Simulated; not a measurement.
Input of a run:

The input input.yaml:

```yaml
crystal:
  lattice:
    - [1.5824430615, 0.9136239275, 4.3286344515]
    - [-1.5824430615, 0.9136239275, 4.3286344515]
    - [0.0, -1.8272478551, 4.3286344515]
  atoms:
    - { symbol: Pt, position: [0.0, 0.0, 0.0] }
    - { symbol: In, position: [0.5, 0.5, 0.5] }
hamiltonian:
  xc: pbesol
  pseudopotentials: { kind: paw }
kpoints:
  mp_grid: { grid: [8, 8, 8] }
scf:
  occupations: { method: fermi_dirac, width: 0.05 }
output:
  forces: true
  stress: true
elastic:
  mode: clamped_ion
  stencil: two_point
```

Potentials or basis: built-in PAW.

Launch:

```console
$ dft run input.yaml --threads 2 --pin off --max-ram 5632MiB --backend cpu --events-out ev --progress --plain --runs-dir out
```

Q: Estimate the Voigt bulk modulus.

A: 117 GPa.

Q: What does it give for the band gap on the k mesh?

A: None (metal or under the smearing width).

Q: Predict the pressure.

A: -6.6 GPa.

Elastic tensor in Voigt notation (GPa, ions clamped, in the Cartesian axes of the cell as first typed):
```
 93 100 115 -14   0   0
100  93 115  14   0   0
114 114 212   0   0   0
-14  14   0  35   0   0
  0   0   0   0  35 -14
  0   0   0   0 -14  -3
```

Caveat: the cell is more than 3 GPa from zero pressure, which shifts response properties; the elastic tensor has a negative eigenvalue, so either the cell is unstable as it stands or the mesh is too thin; the PAW data sets come from PBE, with cores solved anew for the run's functional, which leaves a small shift of forces and pressure. The run has no spin-orbit coupling, so splittings on Pt are missing.

The PBEsol elastic-constant run behind this (2 atoms in its input) needed 20 s of wall time on 2 threads of Arm Neoverse V1, with a peak memory of 0.39 GiB. The host was shared, so the time is rough. The program was a development build.
